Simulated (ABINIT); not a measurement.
# CoIr (P-6m2) in ABINIT: equation of state

Aim: energy against volume of CoIr in PBEsol, for its equilibrium volume and stiffness.

All numbers are computed with ABINIT 10.8.3 (patched build); they aren't measurements. Logs are shortened: lines on timing, memory, paths and dates and some standing lists are left out, and cuts for length are marked. The log counts tension as positive stress, the text compression.

## 1. Starting point

Symmetry: P-6m2, No. 187, hexagonal system. The conventional cell has a = 2.675 Å, b = 2.675 Å, c = 4.103 Å, α = 90.00°, β = 90.00°, γ = 120.00°. Ir (site symmetry -6m2) is surrounded by 6 Co at 2.57 Å and 6 Ir at 2.67 Å. Co (site symmetry -6m2) has 6 Ir at 2.57 Å and 6 Co at 2.67 Å as nearest neighbours.

The cell comes from a database or a generator and needn't be the stable form of this composition.

## 2. Equation of state, PBEsol, collinear spin, ferromagnetic start

File run.abi:

```
ndtset 7
getwfk -1
scalecart1 3*0.9795861087
scalecart2 3*0.9864848297
scalecart3 3*0.9932883884
scalecart4 3*1.0000000000
scalecart5 3*1.0066227096
scalecart6 3*1.0131594038
scalecart7 3*1.0196128224

pp_dirpath "./"
pseudos "Ir.GGA_PBE-JTH.xml, Co.GGA_PBE-JTH.xml"

acell 2.6746398389 2.674639839 4.102521 Angstrom
rprim
     1.0000000000     0.0000000000     0.0000000000
    -0.5000000000     0.8660254038     0.0000000000
     0.0000000000     0.0000000000     1.0000000000
ntypat 2
znucl 77 27
natom 2
typat 1 2
xred
     0.6666666667     0.3333333333     0.5000000000
     0.0000000000     0.0000000000     0.0000000000

ecut 26.0
pawecutdg 48.0
pawxcdev 0

kptopt 1
ngkpt 11 11 7
nshiftk 1
shiftk 0.0 0.0 0.0

ixc -116133

nband 21
occopt 3
tsmear 0.05 eV

nsppol 2
spinat
     0.0000000000     0.0000000000     0.6000000000
     0.0000000000     0.0000000000     2.0000000000

nstep 100
tolvrs 1.0e-9

iomode 3
prtwf 1
prtden 0
prteig 0
prtebands 0
```

Potentials or basis: JTH PAW PBE v2.0.

The run is started by

```sh
$ abinit run.abi > log 2>&1
```

run.abo:

```text
.Version 10.8.3 of ABINIT
 DATASET    1 : space group P-6 m 2 (#187); Bravais hP (primitive hexag.)
================================================================================
 Values of the parameters that define the memory need for DATASET  1.
     intxc =       0    ionmov =       0      iscf =      17    lmnmax =      18
     lnmax =       6     mgfft =      36  mpssoang =       3    mqgrid =    3001
     natom =       2  nloc_mem =       2    nspden =       2   nspinor =       1
    nsppol =       2      nsym =      12    n1xccc =       1    ntypat =       2
    occopt =       3   xclevel =       2
       mpw =        1043          nfft =       20736          nkpt =          64
 PAW method is used; the additional fine FFT grid is defined by:
   mgfftf=        48    nfftf =     49152
================================================================================
================================================================================
[... 71 lines left out ...]
 DATASET    7 : space group P-6 m 2 (#187); Bravais hP (primitive hexag.)
================================================================================
 Values of the parameters that define the memory need for DATASET  7.
     intxc =       0    ionmov =       0      iscf =      17    lmnmax =      18
     lnmax =       6     mgfft =      40  mpssoang =       3    mqgrid =    3001
     natom =       2  nloc_mem =       2    nspden =       2   nspinor =       1
    nsppol =       2      nsym =      12    n1xccc =       1    ntypat =       2
    occopt =       3   xclevel =       2
       mpw =        1170          nfft =       23040          nkpt =          64
 PAW method is used; the additional fine FFT grid is defined by:
   mgfftf=        50    nfftf =     64800
================================================================================
================================================================================

--------------------------------------------------------------------------------
------------- Echo of variables that govern the present computation ------------
--------------------------------------------------------------------------------
 -outvars: echo values of preprocessed input variables --------
            acell      5.0543367810E+00  5.0543367812E+00  7.7526411158E+00 Bohr
              amu      1.92220000E+02  5.89332000E+01
             ecut      2.60000000E+01 Hartree
           getwfk          -1
                       outvar_i_n : Printing only first  50 k-points.
              ixc     -116133
           jdtset        1    2    3    4    5    6    7
                       outvar_i_n : Printing only first  50 k-points.
         kptrlatt       11    0    0      0   11    0      0    0    7
          kptrlen1     5.31606568E+01
          kptrlen2     5.35350400E+01
          kptrlen3     5.39042588E+01
          kptrlen4     5.42684878E+01
          kptrlen5     5.46278922E+01
          kptrlen6     5.49826288E+01
          kptrlen7     5.53328460E+01
            natom           2
            nband          21
           ndtset           7
            ngfft1         24      24      36
            ngfft2         24      24      36
            ngfft3         24      24      36
            ngfft4         24      24      36
            ngfft5         24      24      36
            ngfft6         24      24      40
            ngfft7         24      24      40
          ngfftdg1         32      32      48
          ngfftdg2         32      32      48
          ngfftdg3         32      32      50
          ngfftdg4         32      32      50
          ngfftdg5         32      32      50
          ngfftdg6         32      32      50
          ngfftdg7         36      36      50
             nkpt          64
           nspden           2
           nsppol           2
            nstep         100
             nsym          12
           ntypat           2
                       prtocc : prtvol=0, do not print more k-points.
                       1.000000  1.000000  1.000000  1.000000  1.000000  1.000000
                       1.000000  1.000000  1.000000  1.000000  1.000000  1.000000
                       1.000000  1.000000  1.000000  1.000000  0.000000  0.000000
                       0.000000  0.000000  0.000000
                       1.000000  1.000000  1.000000  1.000000  1.000000  1.000000
                       1.000000  1.000000  1.000000  1.000000  1.000000  1.000000
                       1.000000  1.000000  1.000000  1.000000  0.000000  0.000000
[... 219 lines left out ...]
                      -5.0980641120E-01  8.8301060624E-01  0.0000000000E+00
                       0.0000000000E+00  0.0000000000E+00  1.0196128224E+00
          spgroup         187
           spinat      0.0000000000E+00  0.0000000000E+00  6.0000000000E-01
                       0.0000000000E+00  0.0000000000E+00  2.0000000000E+00
           tolvrs      1.00000000E-09
           tsmear      1.83746611E-03 Hartree
            typat      1  2
           useylm           1
                       outvars : Printing only first  50 k-points.
           xangst1     1.3100200161E+00  7.5634040884E-01  2.0093862911E+00
                       1.3100201244E-10 -7.5634047149E-11  0.0000000000E+00
           xangst2     1.3192458131E+00  7.6166692522E-01  2.0235373650E+00
                       1.3192459222E-10 -7.6166698832E-11  0.0000000000E+00
           xangst3     1.3283443477E+00  7.6691996661E-01  2.0374932362E+00
                       1.3283444575E-10 -7.6692003014E-11  4.5241438068E-16
           xangst4     1.3373199196E+00  7.7210201545E-01  2.0512605000E+00
                       1.3373225047E-10 -7.7210293662E-11  4.5547132732E-16
           xangst5     1.3461766010E+00  7.7721542288E-01  2.0648454026E+00
                       1.3461767123E-10 -7.7721548727E-11  0.0000000000E+00
           xangst6     1.3549182524E+00  7.8226241765E-01  2.0782538652E+00
                       1.3549183644E-10 -7.8226421942E-11  0.0000000000E+00
           xangst7     1.3635485376E+00  7.8724511516E-01  2.0914915079E+00
                       1.3635451181E-10 -7.8724605439E-11  0.0000000000E+00
            xcart1     2.4755790499E+00  1.4292762307E+00  3.7971897714E+00
                       2.4755792545E-10 -1.4292763491E-10  0.0000000000E+00
            xcart2     2.4930132795E+00  1.4393418878E+00  3.8239314254E+00
                       2.4930134856E-10 -1.4393420071E-10  0.0000000000E+00
            xcart3     2.5102070180E+00  1.4492686974E+00  3.8503041999E+00
                       2.5102072255E-10 -1.4492688174E-10  8.5493927490E-16
            xcart4     2.5271683907E+00  1.4590613505E+00  3.8763205579E+00
                       2.5271732758E-10 -1.4590630912E-10  8.6071606684E-16
            xcart5     2.5439050931E+00  1.4687242901E+00  3.9019923033E+00
                       2.5439053034E-10 -1.4687244117E-10  0.0000000000E+00
            xcart6     2.5604244200E+00  1.4782617279E+00  3.9273306254E+00
                       2.5604246317E-10 -1.4782651328E-10  0.0000000000E+00
            xcart7     2.5767332955E+00  1.4876776616E+00  3.9523461446E+00
                       2.5767268335E-10 -1.4876794365E-10  0.0000000000E+00
             xred      6.6666666670E-01  3.3333333330E-01  5.0000000000E-01
                       3.3333336091E-11 -3.3333336091E-11  0.0000000000E+00
            znucl       77.00000   27.00000

================================================================================

 chkinp: Checking input parameters for consistency, jdtset=   1.

 chkinp: Checking input parameters for consistency, jdtset=   2.
[... 36 lines left out ...]
 getcut: wavevector=  0.0000  0.0000  0.0000  ngfft=  32  32  48
         ecut(hartree)=     48.000   => boxcut(ratio)=   2.02658

--- Pseudopotential description ------------------------------------------------
- pspini: atom type   1  psp file is ./Ir.GGA_PBE-JTH.xml
 Pseudopotential format is: paw10
 basis_size (lnmax)=  6 (lmn_size= 18), orbitals=   0   0   1   1   2   2
 Spheres core radius: rc_sph= 2.51065676
 Shapefunction is SIN type: shapef(r)=[sin(pi*r/rshp)/(pi*r/rshp)]**2
 Radius for shape functions =  2.20407242
 Compensation charge density is not taken into account in XC energy/potential

- pspini: atom type   2  psp file is ./Co.GGA_PBE-JTH.xml
 Pseudopotential format is: paw10
 basis_size (lnmax)=  6 (lmn_size= 18), orbitals=   0   0   1   1   2   2
 Spheres core radius: rc_sph= 2.10903434
 Shapefunction is SIN type: shapef(r)=[sin(pi*r/rshp)/(pi*r/rshp)]**2
 Radius for shape functions =  1.60384542
 Compensation charge density is not taken into account in XC energy/potential

   1.60569098E+03                                ecore*ucvol(ha*bohr**3)
--------------------------------------------------------------------------------

================================================================================

--- !BeginCycle
iteration_state: {dtset: 1, }
solver: {iscf: 17, nstep: 100, nline: 4, wfoptalg: 10, }
tolerances: {tolvrs: 1.00E-09, }
...
[... 1444 lines left out ...]
-Cartesian components of stress tensor (GPa)         [Pressure= -1.7518E+01 GPa]
- sigma(1 1)=  2.01708794E+01  sigma(3 2)=  0.00000000E+00
- sigma(2 2)=  2.01708792E+01  sigma(3 1)=  0.00000000E+00
- sigma(3 3)=  1.22114665E+01  sigma(2 1)=  3.12860206E-08

== END DATASET(S) ==============================================================
================================================================================

 -outvars: echo values of variables after computation  --------
            acell      5.0543367810E+00  5.0543367812E+00  7.7526411158E+00 Bohr
           etotal1    -2.2343294897E+02
           etotal2    -2.2343409468E+02
           etotal3    -2.2343449571E+02
           etotal4    -2.2343426013E+02
           etotal5    -2.2343345006E+02
           etotal6    -2.2343210715E+02
           etotal7    -2.2343026198E+02
            fcart1     4.3507319607E-28  2.5118962686E-28 -0.0000000000E+00
                      -4.3507319607E-28 -2.5118962686E-28 -0.0000000000E+00
            fcart2     2.1601531332E-28  1.2471649929E-28 -0.0000000000E+00
                      -2.1601531332E-28 -1.2471649929E-28 -0.0000000000E+00
            fcart3     2.1453570993E-28  1.2386224988E-28 -0.0000000000E+00
                      -2.1453570993E-28 -1.2386224988E-28 -0.0000000000E+00
            fcart4    -2.1309582957E-28 -1.2303093456E-28 -0.0000000000E+00
                       2.1309582957E-28  1.2303093456E-28 -0.0000000000E+00
            fcart5     2.1169384272E-28  1.2222149708E-28 -0.0000000000E+00
                      -2.1169384272E-28 -1.2222149708E-28 -0.0000000000E+00
[... 38 lines left out ...]
                       0.0000000000E+00  0.0000000000E+00  1.0633902262E-12
           xangst1     1.3100200161E+00  7.5634040884E-01  2.0093862911E+00
                       1.3100201244E-10 -7.5634047149E-11  0.0000000000E+00
           xangst2     1.3192458131E+00  7.6166692522E-01  2.0235373650E+00
                       1.3192459222E-10 -7.6166698832E-11  0.0000000000E+00
           xangst3     1.3283443477E+00  7.6691996661E-01  2.0374932362E+00
                       1.3283444575E-10 -7.6692003014E-11  4.5241438068E-16
           xangst4     1.3373199196E+00  7.7210201545E-01  2.0512605000E+00
                       1.3373225047E-10 -7.7210293662E-11  4.5547132732E-16
           xangst5     1.3461766010E+00  7.7721542288E-01  2.0648454026E+00
                       1.3461767123E-10 -7.7721548727E-11  0.0000000000E+00
           xangst6     1.3549182524E+00  7.8226241765E-01  2.0782538652E+00
                       1.3549183644E-10 -7.8226421942E-11  0.0000000000E+00
           xangst7     1.3635485376E+00  7.8724511516E-01  2.0914915079E+00
                       1.3635451181E-10 -7.8724605439E-11  0.0000000000E+00
             xred      6.6666666670E-01  3.3333333330E-01  5.0000000000E-01
                       3.3333336091E-11 -3.3333336091E-11  0.0000000000E+00
 Calculation completed.
```

Run time: 21 min. Hardware: 1 thread of Arm Neoverse V1, shared host; peak memory 0.23 GiB.

What came out:

```
Equilibrium volume                        : 12.49 Å³/atom
Bulk modulus at fixed shape and positions : 269 GPa
Pressure derivative of the bulk modulus   : 3.9 (rough: it moves with the points fitted)
```

Energy against volume, from the lowest point:
```csv
volume (Å³/atom),energy (meV/atom)
11.946,21.04
12.200,5.46
12.454,0.00
12.708,3.21
12.962,14.23
13.216,32.50
13.471,57.60
```

Caveat: pressures at fixed basis lie under the slope of the energies; the cell was scaled at fixed shape and fractional positions, which overstates the stiffness of a crystal with free parameters, most of all of layers and chains; the PAW data sets were made with another functional, which shifts forces and pressure a little; the atomic spheres overlap.
